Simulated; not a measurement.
# Sr: a listed cell, distorted in several ways

How do energy, forces, pressure and gap of Sr change under swapped elements, distortions that keep the symmetry, other functionals? Each case is one self-consistent run.

Program: an electronic-structure code. Level of theory: DFT r2SCAN, scalar-relativistic, plane waves, PAW. These are calculated values, not measurements.

1 further run of the same task is left out (set aside as unsound or not needed).

## 1. Starting point

It takes space group I4_1/amd (No. 141, tetragonal). The conventional cell has a = 7.413 Å, b = 7.413 Å, c = 4.042 Å, α = 90.00°, β = 90.00°, γ = 90.00°. Around Sr (site symmetry -4m2) lie 6 Sr at 3.84 to 4.04 Å.

Structure file:

```xyz
2
Lattice="-3.7064 3.7064 2.0209 3.7064 -3.7064 2.0209 3.7064 3.7064 -2.0209" Properties=species:S:1:pos:R:3 pbc="T T T"
Sr    0.0000    3.7064    1.0104
Sr    0.0000    0.0000    0.0000
```

The structure comes from the Materials Project (structure only).

## 2. Another functional, on a distorted cell: LDA

Against the listed cell: strain xx, yy, zz, yz, xz, xy = -1.6, -1.6, -1.6, +0.0, +0.0, +0.0 %.

Contents of input.yaml:

```yaml
crystal:
  lattice:
    - [-3.6480943249, 3.6480943249, 1.9891082888]
    - [3.6480943249, -3.6480943249, 1.9891082888]
    - [3.6480943249, 3.6480943249, -1.9891082888]
  atoms:
    - { symbol: Sr, position: [0.75, 0.25, 0.5] }
    - { symbol: Sr, position: [0.0, 0.0, 0.0] }
basis:
  ecutwfc: 420
kpoints:
  mp_grid: { grid: [12, 12, 12] }
hamiltonian:
  xc: lda
scf:
  occupations: { method: gaussian, width: 0.1 }
output:
  forces: true
  stress: true
  eigenvalues: true
```

Started as:

```console
dft run input.yaml --threads 1 --pin off --max-ram 2560MiB --backend cpu --events-out ev --progress --plain --runs-dir out
```

Log:

```text
Warning: RAYON_NUM_THREADS=1 ignored (pool sized by the plan → 1); use --threads N
Engine: dft, x86_64-unknown-linux-gnu
Pseudopotentials: kind: paw
Pseudopotential: Sr, paw, valence charge 10, recommended cutoff 420 eV (normal), Sr.paw
Functional definition: SPW92
  exchange = slater_x
  correlation = pw_c
Crystal: 2 atoms, lattice volume = 105.889 Å³
Basis set: ecut = 420 eV, 2079 PW (Γ)
Bands: 14, of which v1, the nominal top of the filled ones, is band 10 counted from 1 (9 counted from 0)
Symmetry: 16 space group operations
Space group: I41/amd (ITA 141), of the structure as read, at distance tolerance 4.7e-5 Å
k-points: 163 of 1728
Non-local potential: Sr, projectors of the file, l = 0: 3, l = 1: 2, l = 2: 2
PAW form: soft (Blöchl's): semilocal exchange-correlation on the pseudo side does not see the compensation charge
PAW frozen core: Sr, regenerated for the run's functional, and the local potential with it (the file was generated under x = pbe(κ = 0.804, μ = 0.2195149727645171), c = pbe(β = 0.06672455060314922))
PAW one-centre angular grid: Sr, 110 points (default); XC on 64 Gauss nodes
Initial density: superposition of atomic densities (neutral atoms: chi_scale 0, normalization atom), corrected by the library's trained network
Initial wavefunctions: pseudopotential atomic-orbital guess
Functional: x = slater, c = lda
SCF iter   1: F=—  HF=-6888.102381 eV  |F-HF|=—  |Δ(HF+E_count)|=         —  Δρ=3.55e-3  dr2=8.69e-3  ethr=1.77e-3  ⟨swp⟩=8.1  Hψ=16710  notcnv=0
preconditioner: auto → Kerker (q_TF=auto, 2.067 Å⁻¹)  [metal: Δε(μ)=0.004 eV  Ē_g=2.241 eV  σ=0.100 eV  W_gap=0.02  n_scr=16 (ndim 8)  ℏωp=7.2 eV  f_vac=0.000  D(μ)=3.67/eV (n_scr^D=36)]
SCF iter   2: F=—  HF=-6888.101540 eV  |F-HF|=—  |Δ(HF+E_count)|=   8.41e-4  Δρ=1.87e-3  dr2=3.68e-3  ethr=4.35e-5  ⟨swp⟩=2.4  Hψ=4736  notcnv=0
SCF iter   3: F=—  HF=-6888.101170 eV  |F-HF|=—  |Δ(HF+E_count)|=   3.70e-4  Δρ=3.36e-4  dr2=2.01e-4  ethr=1.84e-5  ⟨swp⟩=1.9  Hψ=3459  notcnv=0
SCF iter   4: F=—  HF=-6888.101145 eV  |F-HF|=—  |Δ(HF+E_count)|=   2.54e-5  Δρ=8.82e-5  dr2=8.46e-6  ethr=1.00e-6  ⟨swp⟩=1.3  Hψ=2699  notcnv=0
SCF iter   5: F=—  HF=-6888.101142 eV  |F-HF|=—  |Δ(HF+E_count)|=   2.74e-6  Δρ=3.81e-5  dr2=1.37e-6  ethr=4.23e-8  ⟨swp⟩=2.4  Hψ=3592  notcnv=0
SCF iter   6: F=-6888.101142 eV  HF=-6888.101142 eV  |F-HF|=7.35e-9  |Δ(HF+E_count)|=   2.99e-7  Δρ=4.48e-6  dr2=2.89e-8  ethr=5.00e-10  ⟨swp⟩=5.7  Hψ=14255  notcnv=0
SCF 1 converged in 6 iterations: F = -6888.101142 eV  dr2 = 2.89e-8
SCF converged after 6 iterations
Free energy (F): -6888.101142 eV
Harris-Foulkes:  -6888.101142 eV  (|F-HF|=7.35e-9)
Internal energy: -6888.082721 eV  (E = F + TS)
E sigma→0 (E₀):  -6888.091931 eV
Entropy (-TS):   -0.018421 eV (-9.210 meV/atom)
Fermi energy:    4.990205 eV
--- Per-component energies (eV) ---
  E_band       = -272.589781
  E_kinetic    = 484.097441
  E_local      = -1549.032890  (includes V_loc(G=0)·N_el)
  E_nonlocal   = 413.705701
  E_hartree    = 391.571483
  E_xc         = -338.607167
  E_vxc        = -317.674674  (∫ρ·V_xc dr)
  E_paw        = -5194.315602  (= ΣΔE_a)
  E_vpaw       = -86.824497  (= ΣTr[D̂ρ^β])
  E_aug_tail   = -0.000003  (compensation charges beyond the density's cutoff)
  E_ewald      = -1096.089956
  E_core_change = 0.588271  (= ΣΔE_core)
  E_smearing   = -0.018421  (= −TS)
  E_closure    = -0.000000  (closes the sum)
  Σ components = -6888.101142   (vs F -6888.101142, Δ=0.00e0)
--- Forces (eV/Å), atoms counted from 1 ---
  atom   1  Sr     0.00000000     0.00000000     0.00000000
  atom   2  Sr     0.00000000     0.00000000     0.00000000
  max |Σ_I F_I| component: 0.00e0 eV/Å
--- Stress (GPa, compression-positive) ---
       -0.800750       0.000000      -0.000000
        0.000000      -0.800750       0.000000
        0.000000       0.000000      -1.348491
  P = ⅓ Tr σ = -0.9833 GPa (-9.833 kbar)
--- Band table (eV; the first three rows and the last of 163) ---
  k-point 0: bands = ["-31.5236", "-31.4759", "-13.6619", "-13.6619", "-13.4111", "-13.4067", "-13.3773", "-13.3773", "1.4327", "4.5876", "5.5819", "5.9889", "6.6363", "7.7930"]
  k-point 1: bands = ["-31.5228", "-31.4767", "-13.6578", "-13.6578", "-13.4167", "-13.4061", "-13.3830", "-13.3767", "1.4849", "4.5998", "5.5257", "6.0028", "6.5979", "7.7359"]
  k-point 2: bands = ["-31.5204", "-31.4790", "-13.6460", "-13.6458", "-13.4315", "-13.4043", "-13.3995", "-13.3762", "1.6396", "4.5870", "5.4224", "6.0459", "6.5011", "7.5694"]
  k-point 162: bands = ["-31.4995", "-31.4995", "-13.7098", "-13.7098", "-13.4104", "-13.4104", "-13.3454", "-13.3454", "3.7741", "3.7741", "5.0352", "5.0352", "6.5845", "6.5845"]
```

Run time: 22 s. Hardware: 1 thread of an x86-64 CPU, shared host; peak memory 0.49 GiB.

## 3. Changing settings: lower_state_search standard

Changes to input.yaml since step 2:

```diff
@@ -16,5 +16,6 @@
   occupations: { method: gaussian, width: 0.1 }
+  lower_state_search: standard
 output:
   forces: true
+  eigenvalues: true
   stress: true
-  eigenvalues: true
```

Started as:

```console
dft run input.yaml --threads 1 --pin off --max-ram 2560MiB --backend cpu --events-out ev --progress --plain --runs-dir out
```

Log:

```text
Warning: RAYON_NUM_THREADS=1 ignored (pool sized by the plan → 1); use --threads N
Engine: dft, x86_64-unknown-linux-gnu
Pseudopotentials: kind: paw
Pseudopotential: Sr, paw, valence charge 10, recommended cutoff 420 eV (normal), Sr.paw
Functional definition: SPW92
  exchange = slater_x
  correlation = pw_c
Crystal: 2 atoms, lattice volume = 105.889 Å³
Basis set: ecut = 420 eV, 2079 PW (Γ)
Bands: 14, of which v1, the nominal top of the filled ones, is band 10 counted from 1 (9 counted from 0)
Symmetry: 16 space group operations
Space group: I41/amd (ITA 141), of the structure as read, at distance tolerance 4.7e-5 Å
k-points: 163 of 1728
Non-local potential: Sr, projectors of the file, l = 0: 3, l = 1: 2, l = 2: 2
PAW form: soft (Blöchl's): semilocal exchange-correlation on the pseudo side does not see the compensation charge
PAW frozen core: Sr, regenerated for the run's functional, and the local potential with it (the file was generated under x = pbe(κ = 0.804, μ = 0.2195149727645171), c = pbe(β = 0.06672455060314922))
PAW one-centre angular grid: Sr, 110 points (default); XC on 64 Gauss nodes
Initial density: superposition of atomic densities (neutral atoms: chi_scale 0, normalization atom), corrected by the library's trained network
Initial wavefunctions: pseudopotential atomic-orbital guess
Functional: x = slater, c = lda
SCF iter   1: F=—  HF=-6888.102381 eV  |F-HF|=—  |Δ(HF+E_count)|=         —  Δρ=3.55e-3  dr2=8.69e-3  ethr=1.77e-3  ⟨swp⟩=8.1  Hψ=16710  notcnv=0
preconditioner: auto → Kerker (q_TF=auto, 2.067 Å⁻¹)  [metal: Δε(μ)=0.004 eV  Ē_g=2.241 eV  σ=0.100 eV  W_gap=0.02  n_scr=16 (ndim 8)  ℏωp=7.2 eV  f_vac=0.000  D(μ)=3.67/eV (n_scr^D=36)]
SCF iter   2: F=—  HF=-6888.101540 eV  |F-HF|=—  |Δ(HF+E_count)|=   8.41e-4  Δρ=1.87e-3  dr2=3.68e-3  ethr=4.35e-5  ⟨swp⟩=2.4  Hψ=4736  notcnv=0
SCF iter   3: F=—  HF=-6888.101170 eV  |F-HF|=—  |Δ(HF+E_count)|=   3.70e-4  Δρ=3.36e-4  dr2=2.01e-4  ethr=1.84e-5  ⟨swp⟩=1.9  Hψ=3459  notcnv=0
SCF iter   4: F=—  HF=-6888.101145 eV  |F-HF|=—  |Δ(HF+E_count)|=   2.54e-5  Δρ=8.82e-5  dr2=8.46e-6  ethr=1.00e-6  ⟨swp⟩=1.3  Hψ=2699  notcnv=0
SCF iter   5: F=—  HF=-6888.101142 eV  |F-HF|=—  |Δ(HF+E_count)|=   2.74e-6  Δρ=3.81e-5  dr2=1.37e-6  ethr=4.23e-8  ⟨swp⟩=2.4  Hψ=3592  notcnv=0
SCF iter   6: F=-6888.101142 eV  HF=-6888.101142 eV  |F-HF|=7.35e-9  |Δ(HF+E_count)|=   2.99e-7  Δρ=4.48e-6  dr2=2.89e-8  ethr=5.00e-10  ⟨swp⟩=5.7  Hψ=14255  notcnv=0
SCF 1 converged in 6 iterations: F = -6888.101142 eV  dr2 = 2.89e-8
SCF converged after 6 iterations
Free energy (F): -6888.101142 eV
Harris-Foulkes:  -6888.101142 eV  (|F-HF|=7.35e-9)
Internal energy: -6888.082721 eV  (E = F + TS)
E sigma→0 (E₀):  -6888.091931 eV
Entropy (-TS):   -0.018421 eV (-9.210 meV/atom)
Fermi energy:    4.990205 eV
--- Per-component energies (eV) ---
  E_band       = -272.589781
  E_kinetic    = 484.097441
  E_local      = -1549.032890  (includes V_loc(G=0)·N_el)
  E_nonlocal   = 413.705701
  E_hartree    = 391.571483
  E_xc         = -338.607167
  E_vxc        = -317.674674  (∫ρ·V_xc dr)
  E_paw        = -5194.315602  (= ΣΔE_a)
  E_vpaw       = -86.824497  (= ΣTr[D̂ρ^β])
  E_aug_tail   = -0.000003  (compensation charges beyond the density's cutoff)
  E_ewald      = -1096.089956
  E_core_change = 0.588271  (= ΣΔE_core)
  E_smearing   = -0.018421  (= −TS)
  E_closure    = -0.000000  (closes the sum)
  Σ components = -6888.101142   (vs F -6888.101142, Δ=0.00e0)
--- Forces (eV/Å), atoms counted from 1 ---
  atom   1  Sr     0.00000000     0.00000000     0.00000000
  atom   2  Sr     0.00000000     0.00000000     0.00000000
  max |Σ_I F_I| component: 0.00e0 eV/Å
--- Stress (GPa, compression-positive) ---
       -0.800750       0.000000      -0.000000
        0.000000      -0.800750       0.000000
        0.000000       0.000000      -1.348491
  P = ⅓ Tr σ = -0.9833 GPa (-9.833 kbar)
--- Band table (eV; the first three rows and the last of 163) ---
  k-point 0: bands = ["-31.5236", "-31.4759", "-13.6619", "-13.6619", "-13.4111", "-13.4067", "-13.3773", "-13.3773", "1.4327", "4.5876", "5.5819", "5.9889", "6.6363", "7.7930"]
  k-point 1: bands = ["-31.5228", "-31.4767", "-13.6578", "-13.6578", "-13.4167", "-13.4061", "-13.3830", "-13.3767", "1.4849", "4.5998", "5.5257", "6.0028", "6.5979", "7.7359"]
  k-point 2: bands = ["-31.5204", "-31.4790", "-13.6460", "-13.6458", "-13.4315", "-13.4043", "-13.3995", "-13.3762", "1.6396", "4.5870", "5.4224", "6.0459", "6.5011", "7.5694"]
  k-point 162: bands = ["-31.4995", "-31.4995", "-13.7098", "-13.7098", "-13.4104", "-13.4104", "-13.3454", "-13.3454", "3.7741", "3.7741", "5.0352", "5.0352", "6.5845", "6.5845"]
```

It took 23 s on 1 thread of an x86-64 CPU, shared host; peak memory 0.49 GiB.

| run | ending | energy change | pressure (GPa) | gap (eV) | force (eV/Å) | cycles | time |
| --- | --- | --- | --- | --- | --- | --- | --- |
| step 2 | converged | 0 | -1.0 | 0.00 | 0.00 | 6 | 22 s |
| variant | converged | 0.0 meV/atom | -1.0 | 0.00 | 0.00 | 6 | 23 s |

The changed input (search for lower states) leaves the energy the same to the digits printed.

## 4. One element swapped, cell strained: Sr → Ca, first probe

The change: Ca takes all sites of Sr, and lengths are scaled by 0.942 as a first guess of the size; strain xx, yy, zz, yz, xz, xy = +4.8, +4.8, +4.8, +0.0, +0.0, +0.0 %.

Contents of input.yaml:

```yaml
crystal:
  lattice:
    - [-3.6575324237, 3.6575324237, 1.994254373]
    - [3.6575324237, -3.6575324237, 1.994254373]
    - [3.6575324237, 3.6575324237, -1.994254373]
  atoms:
    - { symbol: Ca, position: [0.75, 0.25, 0.5] }
    - { symbol: Ca, position: [0.0, 0.0, 0.0] }
basis:
  ecutwfc: 500
kpoints:
  mp_grid: { grid: [6, 6, 6] }
hamiltonian:
  xc: r2scan
scf:
  occupations: { method: gaussian, width: 0.1 }
output:
  forces: true
  stress: true
  eigenvalues: true
```

Started as:

```console
dft run input.yaml --threads 1 --pin off --max-ram 2560MiB --backend cpu --events-out ev --progress --plain --runs-dir out
```

Log:

```text
Warning: RAYON_NUM_THREADS=1 ignored (pool sized by the plan → 1); use --threads N
Engine: dft, x86_64-unknown-linux-gnu
Pseudopotentials: kind: paw
Pseudopotential: Ca, paw, valence charge 10, recommended cutoff 500 eV (meta_gga), Ca.paw
Functional definition: r2SCAN
  parameter k0 = 0.174
  parameter k1 = 0.065
  parameter a1 = 4.9479
  exchange = r2scan_x(k0 = k0, k1 = k1, a1 = a1)
  correlation = r2scan_c
Crystal: 2 atoms, lattice volume = 106.713 Å³
Basis set: ecut = 500 eV, 2723 PW (Γ), exchange–correlation on 180×180×180 points (64 copies of the dense FFT grid, shifted against one another)
Bands: 14, of which v1, the nominal top of the filled ones, is band 10 counted from 1 (9 counted from 0)
Symmetry: 16 space group operations
Space group: I41/amd (ITA 141), of the structure as read, at distance tolerance 4.7e-5 Å
k-points: 30 of 216
Non-local potential: Ca, projectors of the file, l = 0: 3, l = 1: 2, l = 2: 2
PAW form: soft (Blöchl's): semilocal exchange-correlation on the pseudo side does not see the compensation charge
PAW frozen core: Ca, regenerated for the run's functional (the file was generated under x = pbe(κ = 0.804, μ = 0.2195149727645171), c = pbe(β = 0.06672455060314922))
PAW one-centre angular grid: Ca, 302 points (default); XC on 160 Gauss nodes
Initial density: superposition of atomic densities (neutral atoms: chi_scale 0, normalization atom), corrected by the library's trained network
Initial wavefunctions: pseudopotential atomic-orbital guess
Functional: x = r2scan, c = r2scan; τ floored in thin density (d = 2e-4 eV/Å³)
SCF iter   1: F=—  HF=-3642.680076 eV  |F-HF|=—  |Δ(HF+E_count)|=         —  Δρ=4.93e-3  dr2=4.12e-2  dr2_τ=1.81e-3  ethr=1.77e-3  ⟨swp⟩=6.6  Hψ=2660  notcnv=0
preconditioner: auto → Kerker (q_TF=auto, 2.064 Å⁻¹)  [metal: Δε(μ)=0.052 eV  Ē_g=2.583 eV  σ=0.100 eV  W_gap=0.28  n_scr=16 (ndim 8)  ℏωp=7.2 eV  f_vac=0.000  D(μ)=2.16/eV (n_scr^D=16)]
SCF iter   2: F=—  HF=-3642.691705 eV  |F-HF|=—  |Δ(HF+E_count)|=   1.16e-2  Δρ=2.80e-3  dr2=1.77e-2  dr2_τ=1.58e-4  ethr=2.06e-4  ⟨swp⟩=2.9  Hψ=952  notcnv=0  defer=1
SCF iter   3: F=—  HF=-3642.688580 eV  |F-HF|=—  |Δ(HF+E_count)|=   3.12e-3  Δρ=8.80e-4  dr2=2.16e-3  dr2_τ=4.73e-5  ethr=8.84e-5  ⟨swp⟩=2.9  Hψ=765  notcnv=0  defer=1
SCF iter   4: F=—  HF=-3642.688152 eV  |F-HF|=—  |Δ(HF+E_count)|=   4.28e-4  Δρ=1.41e-4  dr2=1.53e-5  dr2_τ=1.27e-6  ethr=1.08e-5  ⟨swp⟩=2.8  Hψ=642  notcnv=0  defer=1
SCF iter   5: F=—  HF=-3642.688174 eV  |F-HF|=—  |Δ(HF+E_count)|=   2.22e-5  Δρ=3.04e-5  dr2=1.11e-6  dr2_τ=7.14e-8  ethr=7.67e-8  ⟨swp⟩=2.0  Hψ=731  notcnv=0  defer=1
SCF iter   6: F=-3642.688175 eV  HF=-3642.688175 eV  |F-HF|=1.75e-8  |Δ(HF+E_count)|=   7.51e-7  Δρ=6.03e-6  dr2=6.82e-8  dr2_τ=2.19e-9  ethr=5.00e-10  ⟨swp⟩=7.2  Hψ=2540  notcnv=0
SCF 1 converged in 6 iterations: F = -3642.688175 eV  dr2 = 6.82e-8
SCF converged after 6 iterations
Free energy (F): -3642.688175 eV
Harris-Foulkes:  -3642.688175 eV  (|F-HF|=1.75e-8)
Internal energy: -3642.676762 eV  (E = F + TS)
E sigma→0 (E₀):  -3642.682468 eV
Entropy (-TS):   -0.011413 eV (-5.707 meV/atom)
Fermi energy:    3.514690 eV
--- Per-component energies (eV) ---
  E_band       = -408.034437
  E_kinetic    = 546.446303
  E_local      = -1850.963752  (includes V_loc(G=0)·N_el)
  E_nonlocal   = 125.917906
  E_hartree    = 624.793598
  E_xc         = -267.999354
  E_vxc        = -380.133865  (∫ρ·V_xc dr)
  E_paw        = -1727.168580  (= ΣΔE_a)
  E_vpaw       = -122.098663  (= ΣTr[D̂ρ^β])
  E_aug_tail   = -0.000008  (compensation charges beyond the density's cutoff)
  E_vtau       = 23.211639  (kinetic-family band-sum trace: ∫τ·v_τ [+ j·A + Jᵃ·Aᵃ] dr)
  E_ewald      = -1093.261544
  E_core_change = -0.441331  (= ΣΔE_core)
  E_smearing   = -0.011413  (= −TS)
  E_closure    = 0.000000  (closes the sum)
  Σ components = -3642.688175   (vs F -3642.688175, Δ=0.00e0)
--- Forces (eV/Å), atoms counted from 1 ---
  atom   1  Ca     0.00000000     0.00000000     0.00000000
  atom   2  Ca     0.00000000     0.00000000     0.00000000
  max |Σ_I F_I| component: 4.34e-19 eV/Å
--- Stress (GPa, compression-positive) ---
       -1.841712      -0.000000      -0.000000
       -0.000000      -1.841712      -0.000000
        0.000000       0.000000      -2.595346
  P = ⅓ Tr σ = -2.0929 GPa (-20.929 kbar)
--- Band table (eV; the first three rows and the last of 30) ---
  k-point 0: bands = ["-41.0005", "-40.9866", "-21.1125", "-21.1125", "-21.0306", "-21.0301", "-21.0301", "-21.0292", "-0.3438", "3.5379", "4.3887", "4.7956", "5.2935", "5.6448"]
  k-point 1: bands = ["-40.9996", "-40.9875", "-21.1078", "-21.1075", "-21.0414", "-21.0362", "-21.0286", "-21.0248", "-0.1578", "3.2783", "4.2121", "4.8043", "5.1921", "5.4863"]
  k-point 2: bands = ["-40.9970", "-40.9901", "-21.0948", "-21.0935", "-21.0576", "-21.0523", "-21.0268", "-21.0235", "0.3866", "2.3089", "4.4315", "4.8516", "4.9934", "5.2020"]
  k-point 29: bands = ["-40.9935", "-40.9935", "-21.1247", "-21.1247", "-21.0302", "-21.0302", "-21.0214", "-21.0214", "2.3646", "2.3646", "2.8406", "2.8406", "5.2216", "5.2216"]
```

Wall time 13 s (1 thread of an x86-64 CPU, shared host); peak memory 0.76 GiB.

(Part 1 of 2 ends here.)
